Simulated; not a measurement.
# SiGe: a test of stability by relaxation, part 3 of 3

This session takes SiGe and sets out to disturb the structure and relax it again.

DFT PBEsol, scalar-relativistic, plane waves, PAW.

### 6 Zero of energy

The cell is repeated 2 times, 8 atoms in all. Reference values: F = -19499.6663 eV; pressure 0.01 GPa; largest force 0.005 eV/Å; gap on the mesh 0.34 eV. It was computed beforehand with the settings of the runs below.

### 7 Breaking the symmetry

All Ge atoms moved 0.2 Å in one direction. Displacements in the unstrained cell, with the mean shift removed:

```tsv
atom	ux (Å)	uy (Å)	uz (Å)
Si1	0.052	-0.053	0.067
Si2	0.052	-0.053	0.067
Si3	0.052	-0.053	0.067
Si4	0.052	-0.053	0.067
Ge5	-0.052	0.053	-0.067
Ge6	-0.052	0.053	-0.067
Ge7	-0.052	0.053	-0.067
Ge8	-0.052	0.053	-0.067
```

### 8 The disturbed cell, one point

File input.yaml:

```yaml
crystal:
  lattice:
    - [3.9005968978, 0.0, 0.0]
    - [-1.9502984489, 3.3780160034, 0.0]
    - [0.0, 0.0, 12.8867855486]
  atoms:
    - { symbol: Si, position: [0.6722836004, 0.3177412401, 0.4424720616] }
    - { symbol: Si, position: [0.6722836004, 0.3177412401, 0.9424720616] }
    - { symbol: Si, position: [0.338950267, 0.6510745735, 0.1924720616] }
    - { symbol: Si, position: [0.338950267, 0.6510745735, 0.6924720616] }
    - { symbol: Ge, position: [0.661049733, 0.3489254265, 0.2450274384] }
    - { symbol: Ge, position: [0.661049733, 0.3489254265, 0.7450274384] }
    - { symbol: Ge, position: [0.3277163996, 0.6822587599, -0.0049725616] }
    - { symbol: Ge, position: [0.3277163996, 0.6822587599, 0.4950274384] }
basis:
  ecutwfc: 420
kpoints:
  mp_grid: { grid: [6, 6, 2] }
hamiltonian:
  xc: pbesol
scf:
  occupations: { method: gaussian, width: 0.03 }
output:
  forces: true
  stress: true
  eigenvalues: true
```

The run is started by

```console
$ dft run input.yaml --threads 2 --pin off --max-ram 5120MiB --backend cpu --events-out ev --progress --plain --runs-dir out
```

Output, shortened:

```text
Warning: RAYON_NUM_THREADS=2 ignored (pool sized by the plan → 2); use --threads N
[...]
Pseudopotentials: kind: paw
Pseudopotential: Si, paw, valence charge 4, recommended cutoff 420 eV (normal), Si.paw
Pseudopotential: Ge, paw, valence charge 14, recommended cutoff 420 eV (normal), Ge.paw
Functional definition: PBEsol
[...]
Crystal: 8 atoms, lattice volume = 169.800 Å³
[...]
  atom   5  Ge     1.85337685    -1.52516238     1.47130407
  atom   6  Ge     1.85337685    -1.52516238     1.47130407
  atom   7  Ge     1.17887027    -1.52645523     1.44168412
  atom   8  Ge     1.17887027    -1.52645523     1.44168412
[...]
--- Stress (GPa, compression-positive) ---
        4.236084      -0.533653       2.327503
       -0.533653       4.215826      -2.342152
        2.327503      -2.342152      -3.914368
  P = ⅓ Tr σ = 1.5125 GPa (15.125 kbar)
--- Band table (eV; the first three rows and the last of 40) ---
[...]
```

Run time: 11 s. Hardware: 2 threads of Arm Neoverse V2, shared host; peak memory 0.51 GiB.

### 9 Relaxation of the disturbed structure

Edit input.yaml of step 8 so:

```diff
@@ -26 +26,6 @@
   eigenvalues: true
+relax:
+  adjacent_minimum: "off"
+  f_tol: 0.01
+  max_steps: 80
+  cell: { stress_tol: 0.1 }
```

The run is started by

```console
$ dft run input.yaml --threads 2 --pin off --max-ram 5120MiB --backend cpu --events-out ev --progress --plain --runs-dir out
```

Output:

```text
Warning: RAYON_NUM_THREADS=2 ignored (pool sized by the plan → 2); use --threads N
[... 7 set-up lines as earlier in the session ...]
Crystal: 8 atoms, lattice volume = 169.800 Å³
Basis set: ecut = 420 eV, 3379 PW (Γ), exchange–correlation on 54×54×180 points (8 copies of the dense FFT grid, shifted against one another)
Bands: 44, of which v1, the nominal top of the filled ones, is band 36 counted from 1 (35 counted from 0)
Symmetry: 2 space group operations
Space group: P1 (ITA 1), of the structure as read, at distance tolerance 5.5e-5 Å
k-points: 40 of 72 (time reversal used)
[... 10 set-up lines as earlier in the session ...]
SCF iter   1: F=—  HF=-19498.665871 eV  |F-HF|=—  |Δ(HF+E_count)|=         —  Δρ=2.36e-3  dr2=1.14e-2  ethr=1.77e-3  ⟨swp⟩=7.2  Hψ=7255  notcnv=0
preconditioner: auto → LDOS  [insulator: Δε(μ)=0.211 eV  Ē_g=8.002 eV  σ=0.030 eV  W_gap=0.61  n_scr=38 (ndim 8)  ℏωp=16.1 eV  f_vac=0.015  D(μ)=1.60/eV (n_scr^D=4)  ε∞_Penn≈5.1  β→1.0]
SCF iter   2: F=—  HF=-19498.659283 eV  |F-HF|=—  |Δ(HF+E_count)|=   6.59e-3  Δρ=7.77e-4  dr2=1.42e-3  ethr=1.59e-5  ⟨swp⟩=3.0  Hψ=3747  notcnv=0  defer=93
SCF iter   3: F=—  HF=-19498.658894 eV  |F-HF|=—  |Δ(HF+E_count)|=   3.88e-4  Δρ=2.38e-4  dr2=1.26e-4  ethr=1.97e-6  ⟨swp⟩=2.0  Hψ=2308  notcnv=0  defer=93
SCF iter   4: F=—  HF=-19498.658873 eV  |F-HF|=—  |Δ(HF+E_count)|=   2.13e-5  Δρ=4.13e-5  dr2=4.56e-6  ethr=1.76e-7  ⟨swp⟩=2.0  Hψ=2286  notcnv=0  defer=93
SCF iter   5: F=—  HF=-19498.658893 eV  |F-HF|=—  |Δ(HF+E_count)|=   1.98e-5  Δρ=1.48e-5  dr2=8.54e-7  ethr=6.33e-9  ⟨swp⟩=2.0  Hψ=3110  notcnv=0  defer=93
SCF iter   6: F=—  HF=-19498.658893 eV  |F-HF|=—  |Δ(HF+E_count)|=   1.63e-7  Δρ=7.68e-6  dr2=1.66e-7  ethr=1.19e-9  ⟨swp⟩=2.0  Hψ=3083  notcnv=0  defer=93
SCF iter   7: F=-19498.658893 eV  HF=-19498.658893 eV  |F-HF|=3.36e-9  |Δ(HF+E_count)|=   1.18e-8  Δρ=2.36e-6  dr2=8.84e-9  ethr=1.39e-10  ⟨swp⟩=8.8  Hψ=6618  notcnv=0
SCF 1 converged in 7 iterations: F = -19498.658893 eV  dr2 = 8.84e-9
relax step   1: F+E_penalty+E_count = -19498.65889274 eV  Δ(F+E_penalty+E_count) = +0.000e0 eV  max|allowed force component| = 1.853e0 eV/Å  Δτ_max = 0.0000 Å  P = +1.513 GPa  Ω = 169.800 Å³  (7 SCF iters, dr2 threshold 1.00e-7 eV, accepted)
Crystal: 8 atoms, lattice volume = 167.046 Å³
Basis set: ecut = 420 eV, 3277 PW (Γ), exchange–correlation on 54×54×180 points (8 copies of the dense FFT grid, shifted against one another)
[... 2 set-up lines as earlier in the session ...]
iter 1 solved again at ethr=6.10e-5 eV; its pass at ethr=3.10e-3 eV (dr2=4.39e-2 eV) is discarded
SCF iter   1: F=—  HF=-19499.559771 eV  |F-HF|=—  |Δ(HF+E_count)|=         —  Δρ=7.64e-3  dr2=4.40e-2  ethr=6.10e-5  ⟨swp⟩=2.2  Hψ=9517  notcnv=0
preconditioner: auto → Resta (q_TF=auto, 2.371 Å⁻¹)  ε∞=5.0  [insulator: Δε(μ)=0.312 eV  Ē_g=8.118 eV  σ=0.030 eV  W_gap=1.00  n_scr=44 (ndim 8)  ℏωp=16.3 eV  f_vac=0.007  D(μ)=0.00/eV (n_scr^D=0)  ε∞_Penn≈5.0]
SCF iter   2: F=—  HF=-19499.557055 eV  |F-HF|=—  |Δ(HF+E_count)|=   2.72e-3  Δρ=4.27e-3  dr2=1.59e-2  ethr=6.10e-5  ⟨swp⟩=1.0  Hψ=1760  notcnv=0
SCF iter   3: F=—  HF=-19499.555657 eV  |F-HF|=—  |Δ(HF+E_count)|=   1.40e-3  Δρ=3.50e-4  dr2=1.96e-4  ethr=2.21e-5  ⟨swp⟩=1.0  Hψ=1760  notcnv=0
SCF iter   4: F=—  HF=-19499.555705 eV  |F-HF|=—  |Δ(HF+E_count)|=   4.86e-5  Δρ=1.99e-4  dr2=4.76e-5  ethr=2.72e-7  ⟨swp⟩=2.0  Hψ=3200  notcnv=0
SCF iter   5: F=—  HF=-19499.555703 eV  |F-HF|=—  |Δ(HF+E_count)|=   2.90e-6  Δρ=6.48e-5  dr2=7.71e-6  ethr=6.61e-8  ⟨swp⟩=2.0  Hψ=3003  notcnv=0
SCF iter   6: F=-19499.555709 eV  HF=-19499.555709 eV  |F-HF|=3.87e-7  |Δ(HF+E_count)|=   6.36e-6  Δρ=1.19e-5  dr2=3.30e-7  ethr=1.11e-9  ⟨swp⟩=4.2  Hψ=7498  notcnv=0
SCF 2 converged in 6 iterations: F = -19499.555709 eV  dr2 = 3.30e-7
relax step   2: F+E_penalty+E_count = -19499.55570927 eV  Δ(F+E_penalty+E_count) = -8.968e-1 eV  max|allowed force component| = 4.468e-1 eV/Å  Δτ_max = 0.0982 Å  P = +1.500 GPa  Ω = 167.046 Å³  energy of the carried Pulay correction = +4.501e-4 eV  (6 SCF iters, dr2 threshold 8.00e-7 eV, accepted)
Crystal: 8 atoms, lattice volume = 168.847 Å³
Basis set: ecut = 420 eV, 3323 PW (Γ), exchange–correlation on 54×54×180 points (8 copies of the dense FFT grid, shifted against one another)
iter 1 solved again at ethr=2.68e-5 eV; its pass at ethr=3.10e-3 eV (dr2=1.93e-2 eV) is discarded
SCF iter   1: F=—  HF=-19499.660028 eV  |F-HF|=—  |Δ(HF+E_count)|=         —  Δρ=3.33e-3  dr2=2.10e-2  ethr=2.68e-5  ⟨swp⟩=2.1  Hψ=8840  notcnv=0
preconditioner: auto → Resta (q_TF=auto, 2.367 Å⁻¹)  ε∞=5.0  [insulator: Δε(μ)=0.249 eV  Ē_g=8.077 eV  σ=0.030 eV  W_gap=1.00  n_scr=42 (ndim 8)  ℏωp=16.2 eV  f_vac=0.014  D(μ)=0.00/eV (n_scr^D=0)  ε∞_Penn≈5.0]
SCF iter   2: F=—  HF=-19499.655227 eV  |F-HF|=—  |Δ(HF+E_count)|=   4.80e-3  Δρ=1.92e-3  dr2=7.04e-3  ethr=2.68e-5  ⟨swp⟩=1.1  Hψ=1763  notcnv=0
SCF iter   3: F=—  HF=-19499.653103 eV  |F-HF|=—  |Δ(HF+E_count)|=   2.12e-3  Δρ=1.82e-4  dr2=5.45e-5  ethr=9.78e-6  ⟨swp⟩=2.1  Hψ=2695  notcnv=0
SCF iter   4: F=—  HF=-19499.653095 eV  |F-HF|=—  |Δ(HF+E_count)|=   7.57e-6  Δρ=6.34e-5  dr2=6.96e-6  ethr=7.57e-8  ⟨swp⟩=2.0  Hψ=3200  notcnv=0
SCF iter   5: F=—  HF=-19499.653093 eV  |F-HF|=—  |Δ(HF+E_count)|=   2.59e-6  Δρ=2.65e-5  dr2=1.30e-6  ethr=9.67e-9  ⟨swp⟩=2.0  Hψ=3200  notcnv=0
SCF iter   6: F=-19499.653092 eV  HF=-19499.653092 eV  |F-HF|=9.72e-8  |Δ(HF+E_count)|=   6.14e-7  Δρ=7.40e-6  dr2=1.08e-7  ethr=1.11e-9  ⟨swp⟩=6.3  Hψ=6723  notcnv=0
SCF 3 converged in 6 iterations: F = -19499.653092 eV  dr2 = 1.08e-7
relax step   3: F+E_penalty+E_count = -19499.65309231 eV  Δ(F+E_penalty+E_count) = -9.738e-2 eV  max|allowed force component| = 1.836e-2 eV/Å  Δτ_max = 0.0110 Å  P = +0.506 GPa  Ω = 168.847 Å³  energy of the carried Pulay correction = +1.549e-4 eV  (6 SCF iters, dr2 threshold 8.00e-7 eV, accepted)
Crystal: 8 atoms, lattice volume = 169.945 Å³
iter 1 solved again at ethr=2.50e-6 eV; its pass at ethr=3.10e-3 eV (dr2=1.80e-3 eV) is discarded
SCF iter   1: F=—  HF=-19499.667297 eV  |F-HF|=—  |Δ(HF+E_count)|=         —  Δρ=1.07e-3  dr2=2.54e-3  ethr=2.50e-6  ⟨swp⟩=2.2  Hψ=8852  notcnv=0
preconditioner: auto → Resta (q_TF=auto, 2.364 Å⁻¹)  ε∞=5.0  [insulator: Δε(μ)=0.335 eV  Ē_g=8.050 eV  σ=0.030 eV  W_gap=1.00  n_scr=42 (ndim 8)  ℏωp=16.1 eV  f_vac=0.013  D(μ)=0.00/eV (n_scr^D=0)  ε∞_Penn≈5.0]
SCF iter   2: F=—  HF=-19499.666657 eV  |F-HF|=—  |Δ(HF+E_count)|=   6.40e-4  Δρ=6.05e-4  dr2=8.30e-4  ethr=2.50e-6  ⟨swp⟩=2.1  Hψ=2126  notcnv=0
SCF iter   3: F=—  HF=-19499.666366 eV  |F-HF|=—  |Δ(HF+E_count)|=   2.91e-4  Δρ=5.56e-5  dr2=7.35e-6  ethr=1.15e-6  ⟨swp⟩=2.0  Hψ=2387  notcnv=0
SCF iter   4: F=—  HF=-19499.666353 eV  |F-HF|=—  |Δ(HF+E_count)|=   1.32e-5  Δρ=1.26e-5  dr2=4.68e-7  ethr=1.11e-9  ⟨swp⟩=6.9  Hψ=7711  notcnv=0
SCF iter   5: F=-19499.666353 eV  HF=-19499.666353 eV  |F-HF|=1.44e-7  |Δ(HF+E_count)|=   3.42e-7  Δρ=6.93e-6  dr2=6.20e-8  ethr=6.50e-10  ⟨swp⟩=2.0  Hψ=5760  notcnv=0
SCF 4 converged in 5 iterations: F = -19499.666353 eV  dr2 = 6.20e-8
relax step   4: F+E_penalty+E_count = -19499.66635280 eV  Δ(F+E_penalty+E_count) = -1.326e-2 eV  max|allowed force component| = 8.358e-3 eV/Å  Δτ_max = 0.0058 Å  P = -0.055 GPa  Ω = 169.945 Å³  energy of the carried Pulay correction = -2.355e-5 eV  (5 SCF iters, dr2 threshold 8.00e-7 eV, accepted)
Crystal: 8 atoms, lattice volume = 169.830 Å³
iter 1 solved again at ethr=2.63e-8 eV; its pass at ethr=3.10e-3 eV (dr2=1.90e-5 eV) is discarded
SCF iter   1: F=—  HF=-19499.666594 eV  |F-HF|=—  |Δ(HF+E_count)|=         —  Δρ=1.25e-4  dr2=2.47e-5  ethr=2.63e-8  ⟨swp⟩=2.6  Hψ=7967  notcnv=0
preconditioner: auto → Resta (q_TF=auto, 2.365 Å⁻¹)  ε∞=5.0  [insulator: Δε(μ)=0.338 eV  Ē_g=8.054 eV  σ=0.030 eV  W_gap=1.00  n_scr=38 (ndim 8)  ℏωp=16.1 eV  f_vac=0.012  D(μ)=0.00/eV (n_scr^D=0)  ε∞_Penn≈5.0]
SCF iter   2: F=—  HF=-19499.666559 eV  |F-HF|=—  |Δ(HF+E_count)|=   3.51e-5  Δρ=7.15e-5  dr2=8.27e-6  ethr=2.63e-8  ⟨swp⟩=1.2  Hψ=1770  notcnv=0
SCF iter   3: F=—  HF=-19499.666557 eV  |F-HF|=—  |Δ(HF+E_count)|=   2.04e-6  Δρ=1.09e-5  dr2=1.74e-7  ethr=1.15e-8  ⟨swp⟩=2.0  Hψ=2381  notcnv=0
SCF iter   4: F=-19499.666557 eV  HF=-19499.666557 eV  |F-HF|=7.89e-9  |Δ(HF+E_count)|=   1.17e-7  Δρ=4.82e-6  dr2=4.05e-8  ethr=1.20e-10  ⟨swp⟩=5.5  Hψ=6983  notcnv=0
SCF 5 converged in 4 iterations: F = -19499.666557 eV  dr2 = 4.05e-8
relax step   5: F+E_penalty+E_count = -19499.66655717 eV  Δ(F+E_penalty+E_count) = -2.044e-4 eV  max|allowed force component| = 1.529e-4 eV/Å  Δτ_max = 0.0011 Å  P = +0.002 GPa  Ω = 169.830 Å³  energy of the carried Pulay correction = -4.958e-6 eV  (4 SCF iters, dr2 threshold 8.61e-8 eV, accepted)
[... 1 set-up line as earlier in the session ...]
iter 1 solved again at ethr=3.29e-7 eV; its pass at ethr=3.10e-3 eV (dr2=2.37e-4 eV) is discarded
SCF iter   1: F=—  HF=-19499.666492 eV  |F-HF|=—  |Δ(HF+E_count)|=         —  Δρ=8.75e-5  dr2=3.20e-7  ethr=3.29e-7  ⟨swp⟩=2.7  Hψ=10828  notcnv=0
SCF iter   2: F=—  HF=-19499.666547 eV  |F-HF|=—  |Δ(HF+E_count)|=   5.53e-5  Δρ=4.42e-5  dr2=8.85e-8  ethr=4.45e-10  ⟨swp⟩=2.4  Hψ=3223  notcnv=0
SCF iter   3: F=—  HF=-19499.666570 eV  |F-HF|=—  |Δ(HF+E_count)|=   2.26e-5  Δρ=6.00e-6  dr2=7.70e-9  ethr=1.23e-10  ⟨swp⟩=2.0  Hψ=2579  notcnv=0
SCF iter   4: F=—  HF=-19499.666570 eV  |F-HF|=—  |Δ(HF+E_count)|=   3.43e-7  Δρ=9.75e-7  dr2=1.01e-9  ethr=1.07e-11  ⟨swp⟩=2.0  Hψ=3083  notcnv=0
SCF iter   5: F=-19499.666570 eV  HF=-19499.666570 eV  |F-HF|=1.02e-9  |Δ(HF+E_count)|=   4.23e-9  Δρ=3.66e-7  dr2=1.59e-10  ethr=1.00e-12  ⟨swp⟩=4.9  Hψ=5874  notcnv=0
SCF 6 converged in 5 iterations: F = -19499.666570 eV  dr2 = 1.59e-10
relax step   6: F+E_penalty+E_count = -19499.66656991 eV  Δ(F+E_penalty+E_count) = -1.274e-5 eV  max|allowed force component| = 1.527e-4 eV/Å  Δτ_max = 0.0000 Å  P = +0.002 GPa  Ω = 169.830 Å³  stress off target by 3.45e-3 GPa  SCF on the basis re-selected at this cell (its energy is not comparable with the rows above)  (5 SCF iters)
basis re-selected at this cell: Δ(F+E_penalty+E_count) = -1.274e-5 eV, ΔP = +0.000 GPa vs the last step (what re-selecting the basis moved, of the pressure what is left beyond the Pulay correction that the steps carried, after the strain that the cell walked since its last selection, with what the two solves' SCF thresholds leave and, on support functions, any second-order correction that the steps lacked; it is no measure of the basis error at this ecutwfc). This SCF's stress stands 3.45e-3 GPa from its target on what of the cell is left free (relax.cell.stress_tol is 1.00e-1 GPa) and its largest allowed force component is 1.53e-4 eV/Å (relax.f_tol is 1.00e-2 eV/Å): within both
SCF converged after 5 iterations
Free energy (F): -19499.666570 eV
Harris-Foulkes:  -19499.666570 eV  (|F-HF|=1.02e-9)
Internal energy: -19499.666570 eV  (E = F + TS)
E sigma→0 (E₀):  -19499.666570 eV
Fermi energy:    7.815267 eV
--- Per-component energies (eV) ---
  E_band       = -610.454200
  E_kinetic    = 607.819961
  E_local      = -10603.997048  (includes V_loc(G=0)·N_el)
  E_nonlocal   = 1786.777590
  E_hartree    = 4656.690923
  E_xc         = -518.748831
  E_vxc        = -446.577317  (∫ρ·V_xc dr)
  E_paw        = -9914.515701  (= ΣΔE_a)
  E_vpaw       = -1267.859934  (= ΣTr[D̂ρ^β])
  E_aug_tail   = 0.001232  (compensation charges beyond the density's cutoff)
  E_ewald      = -5517.492683
  E_core_change = 3.797988  (= ΣΔE_core)
  E_smearing   = -0.000000  (= −TS)
  E_closure    = 0.000000  (closes the sum)
  Σ components = -19499.666570   (vs F -19499.666570, Δ=0.00e0)
--- Forces (eV/Å), atoms counted from 1 ---
  atom   1  Si    -0.00003495     0.00007613    -0.00005249
  atom   2  Si    -0.00003495     0.00007613    -0.00005249
  atom   3  Si    -0.00014529     0.00010440    -0.00007016
  atom   4  Si    -0.00014529     0.00010440    -0.00007016
  atom   5  Ge     0.00015277    -0.00008470     0.00006452
  atom   6  Ge     0.00015277    -0.00008470     0.00006452
  atom   7  Ge     0.00002776    -0.00009612     0.00005746
  atom   8  Ge     0.00002776    -0.00009612     0.00005746
  max |Σ_I F_I| component: 1.33e-6 eV/Å
--- Stress (GPa, compression-positive) ---
        0.002983       0.000474      -0.001219
        0.000474       0.002957       0.001228
       -0.001219       0.001228      -0.000014
  P = ⅓ Tr σ = 0.0020 GPa (0.020 kbar)
--- Band table (eV; the first three rows and the last of 40) ---
  k-point 0: bands = ["-16.9173", "-16.9172", "-16.9172", "-16.9172", "-16.9121", "-16.9121", "-16.9107", "-16.9107", "-16.9107", "-16.9107", "-16.9091", "-16.9091", "-16.8872", "-16.8872", "-16.8852", "-16.8852", "-16.8852", "-16.8852", "-16.8834", "-16.8834", "-5.0241", "-4.2590", "-4.2590", "-2.8539", "0.1521", "3.0878", "3.0878", "6.0545", "6.0546", "6.6733", "6.6733", "6.6734", "6.6735", "7.3487", "7.6464", "7.6466", "8.0272", "8.8301", "8.8301", "9.1442", "9.6699", "9.6699", "10.3029", "10.7178"]
  k-point 1: bands = ["-16.9173", "-16.9173", "-16.9172", "-16.9172", "-16.9117", "-16.9117", "-16.9117", "-16.9117", "-16.9096", "-16.9096", "-16.9096", "-16.9096", "-16.8866", "-16.8866", "-16.8866", "-16.8866", "-16.8839", "-16.8839", "-16.8839", "-16.8839", "-4.8281", "-4.8281", "-3.4207", "-3.4207", "1.1073", "1.1073", "5.4562", "5.4562", "6.2172", "6.2172", "6.2173", "6.2173", "7.2875", "7.2875", "7.2876", "7.2876", "8.2332", "8.2332", "9.6747", "9.6747", "10.0138", "10.0138", "10.0138", "10.0138"]
  k-point 2: bands = ["-16.9174", "-16.9170", "-16.9170", "-16.9159", "-16.9126", "-16.9108", "-16.9103", "-16.9103", "-16.9091", "-16.9091", "-16.9086", "-16.9074", "-16.8876", "-16.8865", "-16.8858", "-16.8858", "-16.8845", "-16.8845", "-16.8842", "-16.8826", "-4.7127", "-3.9511", "-3.9511", "-2.5416", "0.2561", "2.8926", "2.8926", "4.0796", "5.0637", "5.0637", "5.4054", "5.4931", "6.1341", "6.1342", "6.8083", "7.1212", "8.7896", "9.4393", "9.4394", "9.8412", "10.4493", "10.6150", "10.8544", "11.2229"]
  k-point 39: bands = ["-16.9195", "-16.9195", "-16.9165", "-16.9165", "-16.9097", "-16.9097", "-16.9073", "-16.9073", "-16.9058", "-16.9058", "-16.9037", "-16.9037", "-16.8883", "-16.8883", "-16.8862", "-16.8862", "-16.8827", "-16.8827", "-16.8804", "-16.8804", "-2.7735", "-2.7735", "-1.7208", "-1.7208", "-0.3767", "-0.3767", "0.7708", "0.7708", "3.6157", "3.6157", "4.6354", "4.6354", "5.2205", "5.2205", "5.7640", "5.7640", "8.1703", "8.1703", "8.4767", "8.4767", "10.2044", "10.2044", "11.0621", "11.0621"]
--- Relaxed structure (5 steps of the walk, 5 accepted, 1 SCFs on fresh bases) ---
  F+E_penalty+E_count = -19499.66656991 eV   max|allowed force component| = 1.527e-4 eV/Å   (the final SCF, on the basis selected at the relaxed cell)
  cell:  # Å, volume = 169.8305 Å³
    - [3.9033431811972794, -2.0099728919083437e-5, 6.026260572003765e-5]
    - [-1.9516889974744926, 3.3804048789923224, -8.2702148885155e-5]
    - [0.00019909549662821375, -0.00020055240062584738, 12.870974496414494]
  atoms:
    - { symbol: Si, position: [0.6666699228642576, 0.33333386097092194, 0.4373523242668344] }
    - { symbol: Si, position: [0.6666699228642575, 0.3333338609709219, 0.9373523242668343] }
    - { symbol: Si, position: [0.33333253543050734, 0.6666593465324313, 0.1873524112434587] }
    - { symbol: Si, position: [0.3333325354305073, 0.6666593465324313, 0.6873524112434586] }
    - { symbol: Ge, position: [0.6666603319306292, 0.3333328313285874, 0.25014710707102245] }
    - { symbol: Ge, position: [0.6666603319306291, 0.3333328313285874, 0.7501471070710223] }
    - { symbol: Ge, position: [0.3333372097746055, 0.6666739611680591, 0.0001471574186845252] }
    - { symbol: Ge, position: [0.33333720977460546, 0.666673961168059, 0.5001471574186845] }
```

It took 82 s on 2 threads of Arm Neoverse V2, shared host; peak memory 0.54 GiB.

Step by step:

| step | energy from step 1 (eV/cell) | largest force component (eV/Å) | pressure (GPa) | volume (Å³) |
| --- | --- | --- | --- | --- |
| 1 | 0.0000 | 1.8535 | 1.51 | 169.80 |
| 2 | -0.8968 | 0.4468 | 1.50 | 167.05 |
| 3 | -0.9942 | 0.0184 | 0.51 | 168.85 |
| 4 | -1.0075 | 0.0084 | -0.06 | 169.95 |
| 5 | -1.0077 | 0.0002 | 0.00 | 169.83 |
| 6 | -1.0077 | 0.0002 | 0.00 | 169.83 |

Step 1 is the start. Step 6 repeats the geometry before it on a plane-wave basis chosen anew for that cell, so its energy need not be comparable with the rows above.

|  | before | after | change |
| --- | --- | --- | --- |
| a (Å) | 3.901 | 3.903 | +0.1 % |
| b (Å) | 3.901 | 3.903 | +0.1 % |
| c (Å) | 12.887 | 12.871 | -0.1 % |
| volume (Å³/atom) | 21.22 | 21.23 | 0.0 % |
| shortest distance (Å) | 2.215 | 2.394 | +8.1 % |
| space group (0.01 Å) | P1 | P6_3mc | changed |

### 10 Results

The summary covers parts 1 to 3. Changes of volume or cell count from the first structure of part 1.

| quantity | value |
| --- | --- |
| cost of the disturbance (test of stability by relaxation, step 3) | 513.6 meV/atom |
| end of the relaxation, from the reference (test of stability by relaxation, step 3) | -0.0 meV/atom |
| final space group (test of stability by relaxation, step 3) | P6_3mc (tolerance 0.05 Å; reference P6_3mc) |
| volume change (test of stability by relaxation, step 3) | +0.02 % |
| cost of the disturbance (test of stability by relaxation, step 7) | 125.9 meV/atom |
| end of the relaxation, from the reference (test of stability by relaxation, step 7) | -0.0 meV/atom |
| final space group (test of stability by relaxation, step 7) | P6_3mc (tolerance 0.05 Å; reference P6_3mc) |
| volume change (test of stability by relaxation, step 7) | +0.02 % |

What this shows: Test of stability by relaxation, step 3: the relaxation returns to the undisturbed structure, within 1.5 meV/atom: a sign of a true local minimum against this disturbance. Test of stability by relaxation, step 7: it comes back to the reference (within 1.5 meV/atom), so the structure resists this disturbance.
